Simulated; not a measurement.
**AlAu: a listed cell, distorted in several ways**

Aim: see how energy, forces, stress and gap of AlAu answer to moves of single atoms, random distortions, further strains and shifts, swapped elements, distortions that keep the symmetry. Nothing is relaxed unless a step says so.

Method: DFT PBEsol, scalar-relativistic, plane waves, PAW.

### 1 The structure to begin with

The structure is cubic, space group Pm-3m (No. 221). The conventional cell has a = 3.224 Å, b = 3.224 Å, c = 3.224 Å, α = 90.00°, β = 90.00°, γ = 90.00°. Al (site symmetry m-3m) is surrounded by 8 Au at 2.79 Å. Au (site symmetry m-3m) has 8 Al at 2.79 Å as nearest neighbours.

Coordinates:

```
CELL_PARAMETERS angstrom
3.22394 0.00000 0.00000
0.00000 3.22394 0.00000
0.00000 0.00000 3.22394
ATOMIC_POSITIONS crystal
Al 0.00000 0.00000 0.00000
Au 0.50000 0.50000 0.50000
```

The structure comes from the Materials Project (structure only).

### 2 Random moves and strain, cell strained

What differs from the listed cell: strain xx, yy, zz, yz, xz, xy = -2.0, +2.9, -1.2, +1.2, -2.4, +0.7 %; atoms moved by 0.03 Å root mean square, at most 0.03 Å.

Contents of input.yaml:

```yaml
crystal:
  lattice:
    - [3.158850611, 0.0223741575, -0.0758271158]
    - [0.0223741575, 3.3175975151, 0.0387195434]
    - [-0.0758271158, 0.0387195434, 3.1862218786]
  atoms:
    - { symbol: Al, position: [-0.0023666679, 0.0031048946, 0.0084461817] }
    - { symbol: Au, position: [0.5023666679, 0.4968951054, 0.4915538183] }
basis:
  ecutwfc: 420
kpoints:
  mp_grid: { grid: [12, 12, 12] }
hamiltonian:
  xc: pbesol
scf:
  occupations: { method: gaussian, width: 0.1 }
output:
  forces: true
  stress: true
  eigenvalues: true
```

The run is started by

```sh
> dft run input.yaml --threads 1 --pin off --max-ram 1331MiB --backend cpu --events-out ev --progress --plain --runs-dir out
```

The program printed, cut to the lines that bear on the results:

```text
Warning: RAYON_NUM_THREADS=1 ignored (pool sized by the plan → 1); use --threads N
[...]
Pseudopotentials: kind: paw
Pseudopotential: Al, paw, valence charge 3, recommended cutoff 420 eV (normal), Al.paw
Pseudopotential: Au, paw, valence charge 19, recommended cutoff 420 eV (normal), Au.paw
Functional definition: PBEsol
[...]
Crystal: 2 atoms, lattice volume = 33.365 Å³
Basis set: ecut = 420 eV, 671 PW (Γ), exchange–correlation on 48×48×48 points (8 copies of the dense FFT grid, shifted against one another)
Bands: 15, of which v1, the nominal top of the filled ones, is band 11 counted from 1 (10 counted from 0)
Symmetry: 1 space group operations
Space group: P1 (ITA 1), of the structure as read, at distance tolerance 3.2e-5 Å
k-points: 868 of 1728 (time reversal used)
[...]
SCF iter   1: F=—  HF=-13532.197761 eV  |F-HF|=—  |Δ(HF+E_count)|=         —  Δρ=4.08e-3  dr2=5.33e-3  ethr=1.77e-3  ⟨swp⟩=4.4  Hψ=59555  notcnv=0
[...]
SCF iter   6: F=-13532.196435 eV  HF=-13532.196435 eV  |F-HF|=4.48e-9  |Δ(HF+E_count)|=   4.40e-8  Δρ=4.15e-6  dr2=6.38e-9  ethr=1.41e-10  ⟨swp⟩=2.4  Hψ=46407  notcnv=0
[...]
SCF converged after 6 iterations
Free energy (F): -13532.196435 eV
[...]
E sigma→0 (E₀):  -13532.194384 eV
Entropy (-TS):   -0.004102 eV (-2.051 meV/atom)
Fermi energy:    15.142102 eV
[...]
--- Forces (eV/Å), atoms counted from 1 ---
  atom   1  Al    -0.01347343    -0.01726805    -0.06030007
  atom   2  Au     0.01348450     0.01718915     0.06013632
[...]
--- Stress (GPa, compression-positive) ---
       -3.681552       0.114125       0.072813
        0.114125      -4.741588       0.407560
        0.072813       0.407560      -3.763335
  P = ⅓ Tr σ = -4.0622 GPa (-40.622 kbar)
--- Band table (eV; the first three rows and the last of 868) ---
  k-point 0: bands = ["-91.6580", "-43.0530", "-43.0178", "-42.9862", "3.7986", "8.5312", "8.5683", "10.3214", "10.4913", "10.5721", "17.2029", "18.2572", "18.6140", "21.4735", "22.6084"]
[...]
```

Wall time 67 s (1 thread of an x86-64 CPU, shared host); peak memory 0.74 GiB.

Sizes of the forces (eV/Å): Al1 0.06, Au2 0.06.

### 3 A distortion of lower symmetry

What differs from the listed cell: strain xx, yy, zz, yz, xz, xy = -3.0, -1.5, -1.5, +0.0, +0.0, +0.0 %.

Contents of input.yaml:

```yaml
crystal:
  lattice:
    - [3.1274494159, 0.0, 0.0]
    - [0.0, 3.1758085459, 0.0]
    - [0.0, 0.0, 3.1758085459]
  atoms:
    - { symbol: Al, position: [0.0, 0.0, 0.0] }
    - { symbol: Au, position: [0.5, 0.5, 0.5] }
basis:
  ecutwfc: 420
kpoints:
  mp_grid: { grid: [12, 12, 12] }
hamiltonian:
  xc: pbesol
scf:
  occupations: { method: gaussian, width: 0.1 }
output:
  forces: true
  stress: true
  eigenvalues: true
```

The run is started by

```sh
> dft run input.yaml --threads 1 --pin off --max-ram 1331MiB --backend cpu --events-out ev --progress --plain --runs-dir out
```

The program printed, cut to the lines that bear on the results:

```text
Warning: RAYON_NUM_THREADS=1 ignored (pool sized by the plan → 1); use --threads N
[...]
Pseudopotentials: kind: paw
Pseudopotential: Al, paw, valence charge 3, recommended cutoff 420 eV (normal), Al.paw
Pseudopotential: Au, paw, valence charge 19, recommended cutoff 420 eV (normal), Au.paw
Functional definition: PBEsol
[...]
Crystal: 2 atoms, lattice volume = 31.543 Å³
Basis set: ecut = 420 eV, 619 PW (Γ), exchange–correlation on 48×48×48 points (8 copies of the dense FFT grid, shifted against one another)
Bands: 15, of which v1, the nominal top of the filled ones, is band 11 counted from 1 (10 counted from 0)
Symmetry: 16 space group operations
Space group: P4/mmm (ITA 123), of the structure as read, at distance tolerance 3.2e-5 Å
k-points: 196 of 1728
[...]
SCF iter   1: F=—  HF=-13532.219269 eV  |F-HF|=—  |Δ(HF+E_count)|=         —  Δρ=4.30e-3  dr2=6.65e-3  ethr=1.77e-3  ⟨swp⟩=4.6  Hψ=13566  notcnv=0
[...]
SCF iter   7: F=-13532.217307 eV  HF=-13532.217307 eV  |F-HF|=9.68e-10  |Δ(HF+E_count)|=   3.83e-8  Δρ=1.77e-6  dr2=1.10e-9  ethr=4.55e-10  ⟨swp⟩=4.3  Hψ=9530  notcnv=0
[...]
SCF converged after 7 iterations
Free energy (F): -13532.217307 eV
[...]
E sigma→0 (E₀):  -13532.216177 eV
Entropy (-TS):   -0.002260 eV (-1.130 meV/atom)
Fermi energy:    16.402238 eV
[...]
--- Forces (eV/Å), atoms counted from 1 ---
  atom   1  Al    -0.00000000     0.00000000    -0.00000000
  atom   2  Au     0.00000000    -0.00000000     0.00000000
[...]
--- Stress (GPa, compression-positive) ---
        2.447542      -0.000000      -0.000000
       -0.000000       1.925726      -0.000000
       -0.000000      -0.000000       1.925726
  P = ⅓ Tr σ = 2.0997 GPa (20.997 kbar)
--- Band table (eV; the first three rows and the last of 196) ---
  k-point 0: bands = ["-90.7248", "-42.0906", "-42.0906", "-42.0820", "4.4112", "9.2933", "9.3155", "11.3864", "11.4483", "11.4483", "19.0306", "19.0306", "19.4708", "23.5156", "23.8097"]
[...]
```

Wall time 11 s (1 thread of an x86-64 CPU, shared host); peak memory 0.38 GiB.

### 4 A change within a subgroup

Against the listed cell: strain xx, yy, zz, yz, xz, xy = -3.1, -3.1, -3.1, +1.0, +1.0, +1.0 %; atoms moved by 0.06 Å root mean square, at most 0.06 Å.

Contents of input.yaml:

```yaml
crystal:
  lattice:
    - [3.1240965163, 0.03223942, 0.03223942]
    - [0.03223942, 3.1240965163, 0.03223942]
    - [0.03223942, 0.03223942, 3.1240965163]
  atoms:
    - { symbol: Al, position: [-0.0107449254, -0.0107449254, -0.0107449254] }
    - { symbol: Au, position: [0.5107449254, 0.5107449254, 0.5107449254] }
basis:
  ecutwfc: 420
kpoints:
  mp_grid: { grid: [12, 12, 12] }
hamiltonian:
  xc: pbesol
scf:
  occupations: { method: gaussian, width: 0.1 }
output:
  forces: true
  stress: true
  eigenvalues: true
```

The run is started by

```sh
> dft run input.yaml --threads 1 --pin off --max-ram 1331MiB --backend cpu --events-out ev --progress --plain --runs-dir out
```

The program printed, cut to the lines that bear on the results:

```text
Warning: RAYON_NUM_THREADS=1 ignored (pool sized by the plan → 1); use --threads N
[...]
Pseudopotentials: kind: paw
Pseudopotential: Al, paw, valence charge 3, recommended cutoff 420 eV (normal), Al.paw
Pseudopotential: Au, paw, valence charge 19, recommended cutoff 420 eV (normal), Au.paw
Functional definition: PBEsol
[...]
Crystal: 2 atoms, lattice volume = 30.481 Å³
Basis set: ecut = 420 eV, 607 PW (Γ), exchange–correlation on 48×48×48 points (8 copies of the dense FFT grid, shifted against one another)
Bands: 15, of which v1, the nominal top of the filled ones, is band 11 counted from 1 (10 counted from 0)
Symmetry: 6 space group operations
Space group: R3m (ITA 160), of the structure as read, at distance tolerance 3.1e-5 Å
k-points: 189 of 1728 (time reversal used)
[...]
SCF iter   1: F=—  HF=-13532.171246 eV  |F-HF|=—  |Δ(HF+E_count)|=         —  Δρ=4.38e-3  dr2=6.56e-3  ethr=1.77e-3  ⟨swp⟩=4.6  Hψ=13115  notcnv=0
[...]
SCF iter   6: F=-13532.169423 eV  HF=-13532.169423 eV  |F-HF|=4.47e-8  |Δ(HF+E_count)|=   4.81e-7  Δρ=1.25e-5  dr2=5.58e-8  ethr=4.55e-10  ⟨swp⟩=3.6  Hψ=12024  notcnv=0
[...]
SCF converged after 6 iterations
Free energy (F): -13532.169423 eV
[...]
E sigma→0 (E₀):  -13532.168453 eV
Entropy (-TS):   -0.001940 eV (-0.970 meV/atom)
Fermi energy:    17.158614 eV
[...]
--- Forces (eV/Å), atoms counted from 1 ---
  atom   1  Al     0.16597618     0.16597618     0.16597618
  atom   2  Au    -0.16583261    -0.16583261    -0.16583261
[...]
--- Stress (GPa, compression-positive) ---
        8.280813       0.136874       0.136874
        0.136874       8.280813       0.136874
        0.136874       0.136874       8.280813
  P = ⅓ Tr σ = 8.2808 GPa (82.808 kbar)
--- Band table (eV; the first three rows and the last of 189) ---
  k-point 0: bands = ["-90.1564", "-41.5312", "-41.5312", "-41.5032", "4.7995", "9.7492", "9.7492", "11.9741", "11.9741", "12.0601", "19.8921", "19.8921", "20.0699", "24.6536", "24.6536"]
[...]
```

Wall time 16 s (1 thread of an x86-64 CPU, shared host); peak memory 0.4 GiB.

### 5 A single atom displaced

Against the listed cell: atom 2 (Au) moved by 0.04 Å.

Contents of input.yaml:

```yaml
crystal:
  lattice:
    - [3.223942, 0.0, 0.0]
    - [0.0, 3.223942, 0.0]
    - [0.0, 0.0, 3.223942]
  atoms:
    - { symbol: Al, position: [0.0, 0.0, 0.0] }
    - { symbol: Au, position: [0.5, 0.5139580675, 0.5] }
basis:
  ecutwfc: 420
kpoints:
  mp_grid: { grid: [12, 12, 12] }
hamiltonian:
  xc: pbesol
scf:
  occupations: { method: gaussian, width: 0.1 }
output:
  forces: true
  stress: true
  eigenvalues: true
  populations: true
```

The run is started by

```sh
> dft run input.yaml --threads 1 --pin off --max-ram 1331MiB --backend cpu --events-out ev --progress --plain --runs-dir out
```

The program printed, cut to the lines that bear on the results:

```text
Warning: RAYON_NUM_THREADS=1 ignored (pool sized by the plan → 1); use --threads N
[...]
Pseudopotentials: kind: paw
Pseudopotential: Al, paw, valence charge 3, recommended cutoff 420 eV (normal), Al.paw
Pseudopotential: Au, paw, valence charge 19, recommended cutoff 420 eV (normal), Au.paw
Functional definition: PBEsol
[...]
Crystal: 2 atoms, lattice volume = 33.509 Å³
Basis set: ecut = 420 eV, 691 PW (Γ), exchange–correlation on 48×48×48 points (8 copies of the dense FFT grid, shifted against one another)
Bands: 15, of which v1, the nominal top of the filled ones, is band 11 counted from 1 (10 counted from 0)
Symmetry: 8 space group operations
Space group: P4mm (ITA 99), of the structure as read, at distance tolerance 3.2e-5 Å
k-points: 196 of 1728 (time reversal used)
[...]
SCF converged after 6 iterations
Free energy (F): -13532.193738 eV
[...]
E sigma→0 (E₀):  -13532.191598 eV
Entropy (-TS):   -0.004280 eV (-2.140 meV/atom)
Fermi energy:    15.066912 eV
[...]
--- Forces (eV/Å), atoms counted from 1 ---
  atom   1  Al    -0.00000000     0.06547692     0.00000000
  atom   2  Au    -0.00000000    -0.06533299     0.00000000
[...]
--- Stress (GPa, compression-positive) ---
       -5.106761       0.000000       0.000000
        0.000000      -5.145860       0.000000
        0.000000       0.000000      -5.106761
  P = ⅓ Tr σ = -5.1198 GPa (-51.198 kbar)
--- Band table (eV; the first three rows and the last of 196) ---
  k-point 0: bands = ["-91.7158", "-43.0770", "-43.0770", "-43.0762", "3.7551", "8.5091", "8.5102", "10.4031", "10.4049", "10.4049", "17.9045", "17.9045", "17.9090", "21.7213", "22.4476"]
[...]
--- Löwdin populations: 2 sites ---
  site symbol       q [e]
     0     Al      3.3835
     1     Au     18.4477
  spilling = 0.007674 (of n_electrons = 22.000000)
```

Wall time 23 s (1 thread of an x86-64 CPU, shared host); peak memory 0.4 GiB.

By site:

```tsv
atom	Löwdin electrons
Al1	3.38
Au2	18.45
```

The Löwdin counts miss 0.17 of the 22 electrons, which the atomic orbitals do not span, so they are no charges.

Sizes of the forces (eV/Å): Al1 0.07, Au2 0.07.

[end of part 1 of 2]
